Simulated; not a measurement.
# TaN: stress in a strained cell, part 2 of 2

Aim: deform TaN (equal xy, yz and zx engineering shear strains of +2 %) and compute stress, forces and field gradients with LAPW, PAW and all-electron datasets made for the crystal.

DFT PBEsol; a database cell (COD). «Crystal datasets» are all-electron PAW datasets made for this crystal. Earlier steps stand in the parts before.

## 5. All-electron PAW on datasets made for the crystal

input.yaml reads:

```yaml
crystal:
  lattice:
    - [5.1960008669, 0.0519600087, 0.0519600087]
    - [-2.5530017459, 4.4738887445, 0.0190186832]
    - [0.02911, 0.02911, 2.911]
  atoms:
    - { symbol: Ta, position: [0.3333333333, 0.6666666667, 0.5] }
    - { symbol: Ta, position: [0.6666666667, 0.3333333333, 0.5] }
    - { symbol: Ta, position: [0.0, 0.0, 0.0] }
    - { symbol: "N", position: [0.39285, 0.0, 0.0] }
    - { symbol: "N", position: [0.60715, 0.60715, 0.0] }
    - { symbol: "N", position: [0.0, 0.39285, 0.0] }
kpoints:
  mp_grid: { grid: [6, 6, 9] }
scf:
  occupations: { method: fermi_dirac, width: 0.01 }
hamiltonian:
  xc: pbesol
  pseudopotentials: { kind: all_electron, datasets: crystal }
output:
  forces: true
  stress: true
  eigenvalues: true
  efg: { contact_densities: true }
```

Command:

```sh
dft run input.yaml --threads 2 --pin off --max-ram 8192MiB --backend cpu --events-out ev --progress --plain --runs-dir out
```

The program printed:

```text
hamiltonian.pseudopotentials.datasets: crystal makes datasets for this crystal and solves the spheres of its atoms anew in each pass: cutoff 520.0 eV, the density's 2080.0 eV; for an error of 0.50 meV an atom under PBE, 3.0 meV for the cell; an energy difference from a run of another recipe may be off by several times the error for the cell, under r2SCAN by more, where some 0.1 meV an atom stays at smaller errors; N in spheres of 0.826 Å, 5 of its electrons in bands; Ta in spheres of 1.196 Å, 27 of its electrons in bands
band count auto-derived: 64 (N_el = 96.0; filled up to band 48; 58 by the electrons, moments and atoms)
Ta: output.efg is read without spin–orbit coupling, which moves field gradients at and beside such atoms by some per cent and up to a factor of two; PAW files take it under magnetization.noncollinear and magnetization.spin_orbit
Engine: dft
Pseudopotentials: kind: all_electron
Pseudopotential: Ta, paw, valence charge 27, recommended cutoff 520 eV (normal), Koelling and Harmon's equation, gaussian nucleus
Pseudopotential: N, paw, valence charge 5, recommended cutoff 520 eV (normal), Koelling and Harmon's equation, gaussian nucleus
Functional definition: PBEsol
  exchange = pbesol_x
  correlation = pbesol_c
Crystal: 6 atoms, lattice volume = 68.043 Å³
Basis set: ecut = 520 eV, 1829 PW (Γ), exchange–correlation on 80×80×48 points (8 copies of the dense FFT grid, shifted against one another)
Bands: 64, of which v1, the nominal top of the filled ones, is band 48 counted from 1 (47 counted from 0)
Symmetry: 1 space group operations
Space group: P1 (ITA 1), of the structure as read, at distance tolerance 4.1e-5 Å
k-points: 164 of 324 (time reversal used)
Non-local potential: Ta, projectors of the file, l = 0: 2, l = 1: 2, l = 2: 1, l = 3: 2
Non-local potential: N, projectors of the file, l = 0: 1, l = 1: 1
PAW form: soft (Blöchl's): semilocal exchange-correlation on the pseudo side does not see the compensation charge
PAW one-centre angular grid: Ta, 590 points (default); XC on its mesh's 1777 points in the sphere
PAW one-centre angular grid: N, 110 points (default); XC on its mesh's 1893 points in the sphere
Initial density: superposition of atomic densities (neutral atoms: chi_scale 0, normalization atom)
Initial wavefunctions: pseudopotential atomic-orbital guess
Functional: x = pbesol(κ = 0.804, μ = 0.12345679012345678), c = pbesol(β = 0.046)
iter 1 solved again at ethr=3.54e-2 eV; its pass at ethr=1.00e-1 eV (dr2=3.40e1 eV) is discarded
SCF iter   1: F=—  HF=-1277800.752021 eV  |F-HF|=—  |Δ(HF+E_count)|=         —  Δρ=2.02e-1  dr2=3.31e1  ethr=3.54e-2  ⟨swp⟩=2.0  Hψ=49573  notcnv=0
preconditioner: auto → Kerker (q_TF=auto, 2.889 Å⁻¹)  [metal: Δε(μ)=0.003 eV  Ē_g=23.227 eV  σ=0.010 eV  W_gap=0.07  n_scr=32 (ndim 8)  ℏωp=42.7 eV  f_vac=0.000  D(μ)=1.33/eV (n_scr^D=6)]
SCF iter   2: F=—  HF=-1277793.256975 eV  |F-HF|=—  |Δ(HF+E_count)|=    7.50e0  Δρ=7.06e-2  dr2=4.28e0  ethr=3.45e-2  ⟨swp⟩=3.1  Hψ=22858  notcnv=0
preconditioner: auto → Resta (q_TF=auto, 2.889 Å⁻¹)  ε∞=4.3  [insulator: Δε(μ)=0.163 eV  Ē_g=23.679 eV  σ=0.010 eV  W_gap=0.76  n_scr=32 (ndim 8)  ℏωp=42.7 eV  f_vac=0.000  D(μ)=0.49/eV (n_scr^D=0)  ε∞_Penn≈4.3]
iter 3 solved again at ethr=3.67e-4 eV; its pass at ethr=4.45e-3 eV (dr2=3.52e-1 eV) is discarded
SCF iter   3: F=—  HF=-1277791.971965 eV  |F-HF|=—  |Δ(HF+E_count)|=    1.29e0  Δρ=3.35e-2  dr2=3.54e-1  ethr=3.67e-4  ⟨swp⟩=2.0  Hψ=46073  notcnv=0  defer=1
SCF iter   4: F=—  HF=-1277791.950380 eV  |F-HF|=—  |Δ(HF+E_count)|=   2.16e-2  Δρ=1.31e-2  dr2=4.83e-2  ethr=3.67e-4  ⟨swp⟩=3.0  Hψ=26835  notcnv=0  defer=1
SCF iter   5: F=—  HF=-1277791.943121 eV  |F-HF|=—  |Δ(HF+E_count)|=   7.26e-3  Δρ=2.76e-3  dr2=4.44e-3  ethr=5.03e-5  ⟨swp⟩=3.1  Hψ=29214  notcnv=0  defer=2
SCF iter   6: F=—  HF=-1277791.943466 eV  |F-HF|=—  |Δ(HF+E_count)|=   3.45e-4  Δρ=7.53e-4  dr2=3.34e-4  ethr=4.63e-6  ⟨swp⟩=3.1  Hψ=24671  notcnv=0  defer=1
SCF iter   7: F=—  HF=-1277791.943436 eV  |F-HF|=—  |Δ(HF+E_count)|=   3.04e-5  Δρ=3.27e-4  dr2=1.10e-4  ethr=3.48e-7  ⟨swp⟩=3.0  Hψ=23385  notcnv=0  defer=1
SCF iter   8: F=—  HF=-1277791.943399 eV  |F-HF|=—  |Δ(HF+E_count)|=   3.75e-5  Δρ=1.29e-4  dr2=6.79e-6  ethr=1.15e-7  ⟨swp⟩=3.0  Hψ=19975  notcnv=0  defer=1
SCF iter   9: F=—  HF=-1277791.943384 eV  |F-HF|=—  |Δ(HF+E_count)|=   1.43e-5  Δρ=3.84e-5  dr2=1.10e-6  ethr=7.07e-9  ⟨swp⟩=3.0  Hψ=19596  notcnv=0
SCF iter  10: F=-1277791.943384 eV  HF=-1277791.943384 eV  |F-HF|=1.77e-8  |Δ(HF+E_count)|=   1.48e-7  Δρ=7.16e-6  dr2=3.71e-8  ethr=1.15e-9  ⟨swp⟩=3.0  Hψ=18960  notcnv=0
SCF 1 converged in 10 iterations: F = -1277791.943385 eV  dr2 = 3.71e-8
  Residual-converged pass: ⟨swp⟩=3.8  Hψ=21236  notcnv=0  max |occ|·‖R‖ = 6.7e-6 eV (tolerance 6.7e-6 eV)  dr2=3.70e-8  dr2_onsite=3.45e-8  max |Δocc| = 3.8e-10
SCF converged after 10 iterations
Free energy (F): -1277791.943385 eV
Harris-Foulkes:  -1277791.943385 eV  (|F-HF|=1.77e-8)
Internal energy: -1277791.943056 eV  (E = F + TS)
E sigma→0 (E₀):  -1277791.943220 eV
Entropy (-TS):   -0.000329 eV (-0.055 meV/atom)
Past the cutoff: the bands carry plane waves up to 1.75 times it, of which those up to 1.5 times it add -0.000270 eV an atom, each by itself; the spheres take 0.000177 eV an atom off the energy for waves past 1.75 times it
By the cutoff:   a pressure is off by up to 0.007 GPa (1.2 times the spheres' own share and the shells' term, over an atom's volume, and 0.004 GPa: a bound that held against runs at twice the plane waves)
Past the cutoffs: a stress includes 0.0022 GPa for waves and charges beyond them, in addition to the slope of what the spheres take
In the spheres:  the bands' charges fall short by 1.4e-6 e at most (sound up to 1e-3)
Fermi energy:    24.494324 eV
--- Per-component energies (eV) ---
  The terms above E_closure are by the made datasets' own strengths, without shells solved beside the bands.
--- Forces (eV/Å), atoms counted from 1 ---
  atom   1  Ta    -0.08998671    -0.06648907     0.02863073
  atom   2  Ta     0.09149104    -0.07282433     0.01153008
  atom   3  Ta     0.01165391    -0.25523582    -0.00006222
  atom   4  N     -0.01128160     0.08870190     0.05187952
  atom   5  N      0.03628179     0.14917407    -0.10078929
  atom   6  N     -0.03815641     0.15665688     0.00880989
  max |Σ_I F_I| component: 1.64e-5 eV/Å
--- Stress (GPa, compression-positive) ---
       -2.875420      -3.729498      -3.740125
       -3.729498      -2.884923      -3.778891
       -3.740125      -3.778891      -4.550961
  P = ⅓ Tr σ = -3.4371 GPa (-34.371 kbar)
--- PAW observables at the nuclei: V_zz in 10²¹ V/m², potentials from the cell's mean, atoms counted from 1 ---
  atom   1  Ta V_zz =   -19.528999   η = 0.3079   by run symmetry: allowed
            electrostatic potential = -14496.463927 V   contact ρ = 8140150.185931 e/Å³
  atom   2  Ta V_zz =   -19.532432   η = 0.3067   by run symmetry: allowed
            electrostatic potential = -14496.463905 V   contact ρ = 8140150.187401 e/Å³
  atom   3  Ta V_zz =   +11.174207   η = 0.2059   by run symmetry: allowed
            electrostatic potential = -14497.041134 V   contact ρ = 8140211.464616 e/Å³
  atom   4  N  V_zz =    -1.413867   η = 0.5513   by run symmetry: allowed
            electrostatic potential = -527.380095 V   contact ρ = 1404.175060 e/Å³
  atom   5  N  V_zz =    -1.258605   η = 0.5295   by run symmetry: allowed
            electrostatic potential = -527.390772 V   contact ρ = 1404.154845 e/Å³
  atom   6  N  V_zz =    -1.557333   η = 0.5800   by run symmetry: allowed
            electrostatic potential = -527.369875 V   contact ρ = 1404.196685 e/Å³
--- Band table (eV; the first three rows and the last of 164) ---
  k-point 0: bands = ["-44.7789", "-44.7335", "-44.1578", "-11.6173", "-11.6074", "-11.2643", "-11.2554", "-11.0845", "-10.9752", "-10.8290", "-10.8249", "-10.2054", "3.4252", "3.4269", "3.4289", "3.4401", "3.4434", "3.4462", "3.4516", "3.4550", "3.4570", "3.4584", "3.4811", "3.4842", "3.4889", "3.5070", "3.9822", "4.0187", "4.0405", "4.0418", "4.0506", "4.0521", "4.1059", "6.2635", "8.9690", "9.0184", "15.1202", "17.9029", "17.9915", "18.0399", "18.7411", "18.7830", "19.4092", "19.5915", "20.2839", "21.1903", "22.6027", "23.6024", "23.6049", "25.0572", "25.0978", "26.3516", "26.4151", "26.4645", "27.0040", "27.7010", "27.7401", "29.6578"]
  k-point 1: bands = ["-44.7736", "-44.7284", "-44.1533", "-11.5999", "-11.5903", "-11.2469", "-11.2363", "-11.1906", "-11.0704", "-10.8275", "-10.8244", "-10.2867", "3.4269", "3.4279", "3.4299", "3.4420", "3.4438", "3.4471", "3.4539", "3.4556", "3.4571", "3.4593", "3.4811", "3.4828", "3.4844", "3.5011", "3.9840", "4.0189", "4.0402", "4.0416", "4.0529", "4.0545", "4.1000", "6.4942", "8.9066", "8.9529", "15.5313", "17.6851", "17.7681", "18.2260", "18.6337", "18.7019", "19.3671", "19.5089", "19.6301", "21.6518", "23.1072", "23.1158", "23.1878", "25.6739", "25.7209", "26.4206", "26.4789", "26.6144", "27.2375", "27.7214", "27.8004", "29.5272"]
  k-point 2: bands = ["-44.7602", "-44.7155", "-44.1417", "-11.5557", "-11.5466", "-11.4535", "-11.3055", "-11.1987", "-11.1853", "-10.8261", "-10.8249", "-10.4882", "3.4230", "3.4254", "3.4343", "3.4470", "3.4475", "3.4488", "3.4543", "3.4580", "3.4626", "3.4687", "3.4694", "3.4815", "3.4847", "3.4872", "3.9874", "4.0193", "4.0386", "4.0401", "4.0596", "4.0615", "4.0861", "7.1084", "8.7412", "8.7792", "16.6258", "17.1756", "17.2536", "17.8138", "18.4499", "18.4642", "19.1898", "19.2551", "19.3624", "22.6280", "22.6528", "22.9475", "24.4795", "25.9104", "26.0047", "26.5640", "26.6394", "27.1619", "27.8491", "28.1573", "28.3003", "29.3547"]
  k-point 163: bands = ["-44.7186", "-44.7074", "-44.1200", "-11.8763", "-11.7968", "-11.4963", "-11.4059", "-11.1637", "-11.0605", "-10.8484", "-10.8205", "-10.8082", "3.4055", "3.4146", "3.4275", "3.4446", "3.4565", "3.4568", "3.4589", "3.4623", "3.4680", "3.4707", "3.4741", "3.4818", "3.4876", "3.4900", "3.9893", "4.0198", "4.0344", "4.0365", "4.0615", "4.0740", "4.0747", "8.1707", "8.5120", "8.8350", "15.9563", "16.4407", "16.9380", "17.1515", "17.5872", "18.3100", "19.0502", "19.6685", "20.3949", "21.4141", "22.6209", "23.5777", "24.9816", "25.8289", "27.6147", "27.7198", "27.9426", "28.2051", "28.6470", "29.1267", "29.8348", "30.0977"]
```

Run time: 2.3 min. Hardware: 2 threads of Intel Xeon 6975P-C (Granite Rapids), shared host; peak memory 4.2 GiB.

Read from it: pressure -3.44 GPa; no gap; largest force 0.256 eV/Å; Vzz Ta1 -19.53 (η = 0.31), Ta2 -19.53 (η = 0.31), Ta3 11.17 (η = 0.21), N4 -1.41 (η = 0.55) (10²¹ V/m²).

## 6. Stress and forces compared

Stress (GPa, compression positive):

```csv
method,xx,yy,zz,yz,xz,xy
LAPW,-2.87,-2.88,-4.55,-3.78,-3.74,-3.73
PAW,-2.84,-2.85,-4.57,-3.81,-3.77,-3.75
crystal datasets,-2.88,-2.88,-4.55,-3.78,-3.74,-3.73
```

Forces (eV/Å):

```csv
atom,LAPW x,LAPW y,LAPW z,PAW x,PAW y,PAW z,crystal datasets x,crystal datasets y,crystal datasets z
Ta1,-0.090,-0.066,0.029,-0.090,-0.067,0.029,-0.090,-0.066,0.029
Ta2,0.091,-0.073,0.012,0.091,-0.074,0.012,0.091,-0.073,0.012
Ta3,0.012,-0.255,0.000,0.012,-0.259,0.000,0.012,-0.255,0.000
N4,-0.011,0.089,0.052,0.003,0.090,0.053,-0.011,0.089,0.052
N5,0.036,0.149,-0.101,0.030,0.139,-0.103,0.036,0.149,-0.101
N6,-0.038,0.157,0.009,-0.046,0.171,0.009,-0.038,0.157,0.009
```

```
          method  pressure (GPa)  largest force (eV/Å)  Vzz Ta1 (10²¹ V/m²)  Vzz Ta2 (10²¹ V/m²)  Vzz Ta3 (10²¹ V/m²)  SCF cycles, all passes
            LAPW           -3.43                 0.256                    –                    –                    –                      12
             PAW           -3.42                 0.260               -21.30               -21.30                14.13                       7
crystal datasets           -3.44                 0.256               -19.53               -19.53                11.17                      10
```

## 7. Summary of results

This closing draws on all 2 parts.

| quantity | value |
| --- | --- |
| pressure | LAPW -3.43, PAW -3.42, crystal datasets -3.44 GPa |
| largest shear or deviatoric stress (LAPW) | 3.78 GPa |

**Reading.** The largest part of the stress beyond the pressure is 3.78 GPa in size; the atoms are carried along and not relaxed. No run of the undeformed cell stands beside it, so the pressure holds what the given cell had before the change. PAW: stress within 0.03 GPa of LAPW, forces within 14 meV/Å. Crystal datasets: stress within 0.01 GPa of LAPW, forces within 1 meV/Å. Spin-orbit coupling is left out, though the cell holds Ta; in elements this heavy it can shift bands and gaps by tenths of an eV.
